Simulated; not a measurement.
# AlF₃H₄OSi: a few dozen steps of dynamics

Aim: follow AlF₃H₄OSi for 50 steps with a Langevin thermostat (700 K) and see how far bonds stretch and how energy moves between motion and potential.

Program: an electronic-structure code, Gaussian basis. Level of theory: revPBE/6-31G* with D3(BJ) with three-body dispersion. These are calculated values, not measurements.

### Step 1. The relaxed structure

The geometry comes from an earlier relaxation with PBE0-D4 in a triple-zeta def2 set; it is a stationary point, not always the lowest conformer.

SMILES `[F][Al-]([F])([F])[OH+][SiH3]`, 10 atoms, charge 0, spin multiplicity 1.

Atoms are counted from 1 here; the program's logs count them from 0.

Bond lengths: F1–Al2 1.649 Å, Al2–F3 1.649 Å, Al2–F4 1.665 Å, Al2–O5 1.897 Å, O5–Si6 1.719 Å, O5–H7 0.961 Å, Si6–H8 1.483 Å, Si6–H9 1.472 Å, Si6–H10 1.472 Å. Angles: F1–Al2–F3 116.2°, F1–Al2–F4 117.5°, F1–Al2–O5 104.2°, F3–Al2–F4 117.6°, F3–Al2–O5 104.0°, F4–Al2–O5 91.6°, Al2–O5–Si6 121.3°, Al2–O5–H7 121.0°, Si6–O5–H7 117.8°, O5–Si6–H8 102.6°, O5–Si6–H9 108.4°, O5–Si6–H10 108.3°, H8–Si6–H9 111.3°, H8–Si6–H10 111.4°, H9–Si6–H10 114.1°.

### Step 2. Dynamics

Input file in.yaml:

```yaml
crystal:
  periodic: [false, false, false]
  atoms:
    - {symbol: F, position_ang: [1.367100, -2.347063, 0.570881]}
    - {symbol: Al, position_ang: [0.198749, -1.615419, -0.333685]}
    - {symbol: F, position_ang: [0.208922, -1.955603, -1.947143]}
    - {symbol: F, position_ang: [-1.277676, -1.348047, 0.388084]}
    - {symbol: O, position_ang: [0.634614, 0.228886, -0.250796]}
    - {symbol: Si, position_ang: [-0.454632, 1.373331, 0.427094]}
    - {symbol: H, position_ang: [1.468148, 0.556075, -0.598865]}
    - {symbol: H, position_ang: [0.286182, 2.649466, 0.281310]}
    - {symbol: H, position_ang: [-1.687233, 1.375036, -0.377624]}
    - {symbol: H, position_ang: [-0.661074, 1.032039, 1.843945]}
basis:
  gaussian: {orbitals: "6-31G*"}
hamiltonian: {xc: {name: revPBE}, dispersion: d3bjatm}
md: {timestep: 1 fs, n_steps: 50, ensemble: nvt_langevin, temperature: 700, initial_velocities: maxwell_boltzmann, friction: 0.01, seed: 143}
```

Command:

```sh
$ dft run in.yaml --threads 4 --pin off --events-out ev --progress --plain --max-ram 10444MiB
```

Output:

```text
Functional definition: revPBE
  name "revPBE"
  cite "Zhang & Yang, Phys. Rev. Lett. 80, 890 (1998) doi:10.1103/PhysRevLett.80.890"
  cite "Perdew, Burke & Ernzerhof, Phys. Rev. Lett. 77, 3865 (1996) doi:10.1103/PhysRevLett.77.3865"
  parameter kappa = 1.245
  parameter beta = 0.06672455060314922
  exchange = pbe_x(kappa = kappa, mu = beta*pi^2/3)
  correlation = pbe_c(beta = beta)
1109 factors; their error is unknown
mean field evaluation 1: about -24728.1806 eV, gradient 7.5e1 eV
mean field evaluation 2: about -24705.1508 eV, gradient 1.4e2 eV
mean field evaluation 4: about -24736.7776 eV, gradient 2.4e0 eV
mean field evaluation 8: about -24736.7922 eV, gradient 3.5e-2 eV
mean field evaluation 16: about -24736.7258 eV, gradient 5.3e-5 eV
mean field -24736.72581141 eV, -909.0579064143 hartree, gradient 5.3e-5 eV, S^2 0.000000; 0 other end points of the search recorded, 0 dependent functions left out
the calculation of the forces begins
reference -24736.72587921 eV, -909.0579089059 hartree; 33, 33 occupied and 73, 73 virtual orbitals, 1109 factors
md step     0: t =     0.00 fs  T =   630.0 K  F+E_penalty+E_count = -24737.20103758 eV  E_kin = 0.814338 eV  (25 SCF iters)
these checks for a lower state are left out or cut short: starts, cluster_reference, orbital_swaps, neighbouring_geometries, increment
1109 factors; their error is unknown
mean field -24736.66489694 eV, -909.0556678489 hartree, gradient 4.0e-6 eV, S^2 0.000000; 0 other end points of the search recorded, 0 dependent functions left out
the calculation of the forces begins
reference -24736.66496494 eV, -909.0556703478 hartree; 33, 33 occupied and 73, 73 virtual orbitals, 1109 factors
md step     1: t =     1.00 fs  T =   592.1 K  F+E_penalty+E_count = -24737.14245933 eV  E_kin = 0.765286 eV  (27 SCF iters, 3 dispersion substeps)
these checks for a lower state are left out or cut short: starts, cluster_reference, orbital_swaps, neighbouring_geometries, increment
1109 factors; their error is unknown
mean field -24736.55671136 eV, -909.0516921021 hartree, gradient 1.4e-5 eV, S^2 0.000000; 0 other end points of the search recorded, 0 dependent functions left out
the calculation of the forces begins
reference -24736.55677953 eV, -909.0516946073 hartree; 33, 33 occupied and 73, 73 virtual orbitals, 1109 factors
md step     2: t =     2.00 fs  T =   470.9 K  F+E_penalty+E_count = -24737.03595447 eV  E_kin = 0.608649 eV  (28 SCF iters, 3 dispersion substeps)
[... from here on, the SCF cycles and remarks between the steps are left out ...]
md step     3: t =     3.00 fs  T =   437.0 K  F+E_penalty+E_count = -24736.94937634 eV  E_kin = 0.564896 eV  (27 SCF iters, 3 dispersion substeps)
md step     4: t =     4.00 fs  T =   452.0 K  F+E_penalty+E_count = -24736.92019670 eV  E_kin = 0.584290 eV  (27 SCF iters, 3 dispersion substeps)
md step     5: t =     5.00 fs  T =   456.8 K  F+E_penalty+E_count = -24736.93548634 eV  E_kin = 0.590419 eV  (27 SCF iters, 3 dispersion substeps)
md step     6: t =     6.00 fs  T =   459.6 K  F+E_penalty+E_count = -24736.93055660 eV  E_kin = 0.594121 eV  (27 SCF iters, 3 dispersion substeps)
md step     7: t =     7.00 fs  T =   466.2 K  F+E_penalty+E_count = -24736.85618792 eV  E_kin = 0.602653 eV  (27 SCF iters, 3 dispersion substeps)
md step     8: t =     8.00 fs  T =   393.7 K  F+E_penalty+E_count = -24736.74419848 eV  E_kin = 0.508952 eV  (28 SCF iters, 3 dispersion substeps)
md step     9: t =     9.00 fs  T =   317.8 K  F+E_penalty+E_count = -24736.67159424 eV  E_kin = 0.410764 eV  (28 SCF iters, 3 dispersion substeps)
md step    10: t =    10.00 fs  T =   318.2 K  F+E_penalty+E_count = -24736.64640451 eV  E_kin = 0.411256 eV  (28 SCF iters, 3 dispersion substeps)
md step    11: t =    11.00 fs  T =   315.1 K  F+E_penalty+E_count = -24736.64812442 eV  E_kin = 0.407354 eV  (29 SCF iters, 3 dispersion substeps)
md step    12: t =    12.00 fs  T =   369.2 K  F+E_penalty+E_count = -24736.69853321 eV  E_kin = 0.477241 eV  (28 SCF iters, 3 dispersion substeps)
md step    13: t =    13.00 fs  T =   411.7 K  F+E_penalty+E_count = -24736.79193188 eV  E_kin = 0.532128 eV  (28 SCF iters, 3 dispersion substeps)
md step    14: t =    14.00 fs  T =   453.0 K  F+E_penalty+E_count = -24736.89355525 eV  E_kin = 0.585502 eV  (27 SCF iters, 3 dispersion substeps)
md step    15: t =    15.00 fs  T =   459.4 K  F+E_penalty+E_count = -24736.96386884 eV  E_kin = 0.593764 eV  (28 SCF iters, 3 dispersion substeps)
md step    16: t =    16.00 fs  T =   456.6 K  F+E_penalty+E_count = -24736.98500726 eV  E_kin = 0.590229 eV  (27 SCF iters, 3 dispersion substeps)
md step    17: t =    17.00 fs  T =   462.2 K  F+E_penalty+E_count = -24736.96648523 eV  E_kin = 0.597376 eV  (27 SCF iters, 3 dispersion substeps)
md step    18: t =    18.00 fs  T =   444.3 K  F+E_penalty+E_count = -24736.95324659 eV  E_kin = 0.574355 eV  (27 SCF iters, 3 dispersion substeps)
md step    19: t =    19.00 fs  T =   494.7 K  F+E_penalty+E_count = -24736.99372848 eV  E_kin = 0.639413 eV  (28 SCF iters, 3 dispersion substeps)
md step    20: t =    20.00 fs  T =   553.9 K  F+E_penalty+E_count = -24737.06781099 eV  E_kin = 0.715929 eV  (28 SCF iters, 3 dispersion substeps)
md step    21: t =    21.00 fs  T =   612.0 K  F+E_penalty+E_count = -24737.11113122 eV  E_kin = 0.791080 eV  (28 SCF iters, 3 dispersion substeps)
md step    22: t =    22.00 fs  T =   536.0 K  F+E_penalty+E_count = -24737.09143191 eV  E_kin = 0.692880 eV  (28 SCF iters, 3 dispersion substeps)
md step    23: t =    23.00 fs  T =   491.9 K  F+E_penalty+E_count = -24737.02755299 eV  E_kin = 0.635838 eV  (28 SCF iters, 3 dispersion substeps)
md step    24: t =    24.00 fs  T =   428.5 K  F+E_penalty+E_count = -24736.94275333 eV  E_kin = 0.553876 eV  (27 SCF iters, 3 dispersion substeps)
md step    25: t =    25.00 fs  T =   371.4 K  F+E_penalty+E_count = -24736.86163642 eV  E_kin = 0.480106 eV  (28 SCF iters, 3 dispersion substeps)
md step    26: t =    26.00 fs  T =   356.3 K  F+E_penalty+E_count = -24736.81240010 eV  E_kin = 0.460596 eV  (29 SCF iters, 3 dispersion substeps)
md step    27: t =    27.00 fs  T =   354.5 K  F+E_penalty+E_count = -24736.80488978 eV  E_kin = 0.458277 eV  (29 SCF iters, 3 dispersion substeps)
md step    28: t =    28.00 fs  T =   373.4 K  F+E_penalty+E_count = -24736.83652583 eV  E_kin = 0.482609 eV  (29 SCF iters, 3 dispersion substeps)
md step    29: t =    29.00 fs  T =   411.7 K  F+E_penalty+E_count = -24736.88881932 eV  E_kin = 0.532162 eV  (28 SCF iters, 3 dispersion substeps)
md step    30: t =    30.00 fs  T =   474.2 K  F+E_penalty+E_count = -24736.94401033 eV  E_kin = 0.612934 eV  (28 SCF iters, 3 dispersion substeps)
md step    31: t =    31.00 fs  T =   524.8 K  F+E_penalty+E_count = -24736.96930818 eV  E_kin = 0.678330 eV  (27 SCF iters, 3 dispersion substeps)
md step    32: t =    32.00 fs  T =   477.0 K  F+E_penalty+E_count = -24736.93326503 eV  E_kin = 0.616601 eV  (28 SCF iters, 3 dispersion substeps)
md step    33: t =    33.00 fs  T =   455.2 K  F+E_penalty+E_count = -24736.86353827 eV  E_kin = 0.588401 eV  (27 SCF iters, 3 dispersion substeps)
md step    34: t =    34.00 fs  T =   445.5 K  F+E_penalty+E_count = -24736.84108696 eV  E_kin = 0.575821 eV  (27 SCF iters, 3 dispersion substeps)
md step    35: t =    35.00 fs  T =   518.2 K  F+E_penalty+E_count = -24736.90911791 eV  E_kin = 0.669805 eV  (27 SCF iters, 3 dispersion substeps)
md step    36: t =    36.00 fs  T =   552.6 K  F+E_penalty+E_count = -24736.99756421 eV  E_kin = 0.714284 eV  (28 SCF iters, 3 dispersion substeps)
md step    37: t =    37.00 fs  T =   590.6 K  F+E_penalty+E_count = -24737.03574955 eV  E_kin = 0.763422 eV  (27 SCF iters, 3 dispersion substeps)
md step    38: t =    38.00 fs  T =   588.9 K  F+E_penalty+E_count = -24737.01473680 eV  E_kin = 0.761185 eV  (28 SCF iters, 3 dispersion substeps)
md step    39: t =    39.00 fs  T =   515.9 K  F+E_penalty+E_count = -24736.96327542 eV  E_kin = 0.666813 eV  (28 SCF iters, 3 dispersion substeps)
md step    40: t =    40.00 fs  T =   507.9 K  F+E_penalty+E_count = -24736.90743993 eV  E_kin = 0.656531 eV  (28 SCF iters, 3 dispersion substeps)
md step    41: t =    41.00 fs  T =   432.3 K  F+E_penalty+E_count = -24736.86131536 eV  E_kin = 0.558791 eV  (28 SCF iters, 3 dispersion substeps)
md step    42: t =    42.00 fs  T =   399.8 K  F+E_penalty+E_count = -24736.84566719 eV  E_kin = 0.516842 eV  (28 SCF iters, 3 dispersion substeps)
md step    43: t =    43.00 fs  T =   428.1 K  F+E_penalty+E_count = -24736.86436486 eV  E_kin = 0.553299 eV  (28 SCF iters, 3 dispersion substeps)
md step    44: t =    44.00 fs  T =   456.4 K  F+E_penalty+E_count = -24736.90957972 eV  E_kin = 0.589974 eV  (28 SCF iters, 3 dispersion substeps)
md step    45: t =    45.00 fs  T =   533.9 K  F+E_penalty+E_count = -24736.95238698 eV  E_kin = 0.690150 eV  (28 SCF iters, 3 dispersion substeps)
md step    46: t =    46.00 fs  T =   539.9 K  F+E_penalty+E_count = -24736.95216454 eV  E_kin = 0.697811 eV  (28 SCF iters, 3 dispersion substeps)
md step    47: t =    47.00 fs  T =   493.7 K  F+E_penalty+E_count = -24736.89612725 eV  E_kin = 0.638109 eV  (27 SCF iters, 3 dispersion substeps)
md step    48: t =    48.00 fs  T =   421.8 K  F+E_penalty+E_count = -24736.82140200 eV  E_kin = 0.545271 eV  (27 SCF iters, 3 dispersion substeps)
md step    49: t =    49.00 fs  T =   447.9 K  F+E_penalty+E_count = -24736.79145203 eV  E_kin = 0.579009 eV  (27 SCF iters, 3 dispersion substeps)
these checks for a lower state are left out or cut short: starts, cluster_reference, orbital_swaps, neighbouring_geometries, increment
1109 factors; their error is unknown
mean field -24736.37744907 eV, -909.0451043347 hartree, gradient 1.3e-5 eV, S^2 0.000000; 0 other end points of the search recorded, 0 dependent functions left out
the calculation of the forces begins
reference -24736.37751732 eV, -909.0451068426 hartree; 33, 33 occupied and 73, 73 virtual orbitals, 1109 factors
1109 factors; their error is unknown
mean field evaluation 416: about -24736.3774 eV, gradient 6.9e-2 eV
mean field -24736.37744907 eV, -909.0451043347 hartree, gradient 1.3e-5 eV, S^2 0.000000; 1 other end points of the search recorded, 0 dependent functions left out
the calculation of the forces begins
reference -24736.37751732 eV, -909.0451068426 hartree; 33, 33 occupied and 73, 73 virtual orbitals, 1109 factors
md step    50: t =    50.00 fs  T =   489.3 K  F+E_penalty+E_count = -24736.84938113 eV  E_kin = 0.632534 eV  (28 SCF iters, 3 dispersion substeps)
Total energy: -24736.84944937 eV, -909.0624500256 hartree
Atom 0 at     1.258932    -2.308846     0.754628 Å, force     0.420861    -0.281385     0.738651 eV/Å
Atom 1 at     0.180079    -1.663186    -0.309860 Å, force    -0.491125     1.089310    -2.039140 eV/Å
Atom 2 at     0.392940    -2.141501    -1.951914 Å, force    -0.175334     0.402019     1.263633 eV/Å
Atom 3 at    -1.382878    -1.142401     0.104514 Å, force    -0.088051    -0.603418     0.106244 eV/Å
Atom 4 at     0.728523     0.356386     0.022075 Å, force    -0.113018    -0.708607     0.422395 eV/Å
Atom 5 at    -0.601474     1.388409     0.608438 Å, force    -0.342973    -2.431424    -0.609650 eV/Å
Atom 6 at     1.368461     0.175180     0.745845 Å, force     0.249238     0.202922    -0.085459 eV/Å
Atom 7 at     0.046190     2.558870     0.972332 Å, force     1.134787     2.263716     0.374652 eV/Å
Atom 8 at    -1.490797     1.395548    -0.529988 Å, force    -0.442999     0.402996    -0.656159 eV/Å
Atom 9 at    -1.287238     0.919865     1.813324 Å, force    -0.151386    -0.336129     0.484833 eV/Å
Dipole moment:     0.053120     0.776999     0.509973 e Å
```

Wall time 50 s (4 threads of Intel Xeon at 2.60GHz, shared host).

### Step 3. The trajectory

One row in 4; energies are counted from the first frame:

```tsv
time (fs)	T (K)	potential (meV)	Si6–H8 (Å)
0.0	630	0.0	1.483
4.0	452	280.8	1.388
8.0	394	456.8	1.596
12.0	369	502.5	1.644
16.0	457	216.0	1.449
20.0	554	133.2	1.411
24.0	428	258.3	1.618
28.0	373	364.5	1.639
32.0	477	267.8	1.421
36.0	553	203.5	1.435
40.0	508	293.6	1.623
44.0	456	291.5	1.587
48.0	422	379.6	1.383
```

Positions (Å) and forces (eV/Å) at 50.0 fs:

```xyz
10

F     1.259   -2.309    0.755    0.421   -0.281    0.739
Al    0.180   -1.663   -0.310   -0.491    1.089   -2.039
F     0.393   -2.142   -1.952   -0.175    0.402    1.264
F    -1.383   -1.142    0.105   -0.088   -0.603    0.106
O     0.729    0.356    0.022   -0.113   -0.709    0.422
Si   -0.601    1.388    0.608   -0.343   -2.431   -0.610
H     1.368    0.175    0.746    0.249    0.203   -0.085
H     0.046    2.559    0.972    1.135    2.264    0.375
H    -1.491    1.396   -0.530   -0.443    0.403   -0.656
H    -1.287    0.920    1.813   -0.151   -0.336    0.485
```

### Step 4. Summary of results

| quantity | value |
| --- | --- |
| length | 50 steps of 1.0 fs |
| temperature, first and last frame | 630, 489 K |
| temperature, second half | mean 468 K, from 355 to 591 K |
| swing of the potential | 555 meV |
| range of Si6–H8 | 1.369 to 1.664 Å |

**Reading.** From 630 K at the start the temperature swings between 315 and 630 K: with 10 atoms it has no steady value yet; starting near a minimum, about half of the kinetic energy flows into the potential. Si6–H8 swings most, by 0.30 Å; no bond breaks. A run of 50 fs gives no averages.
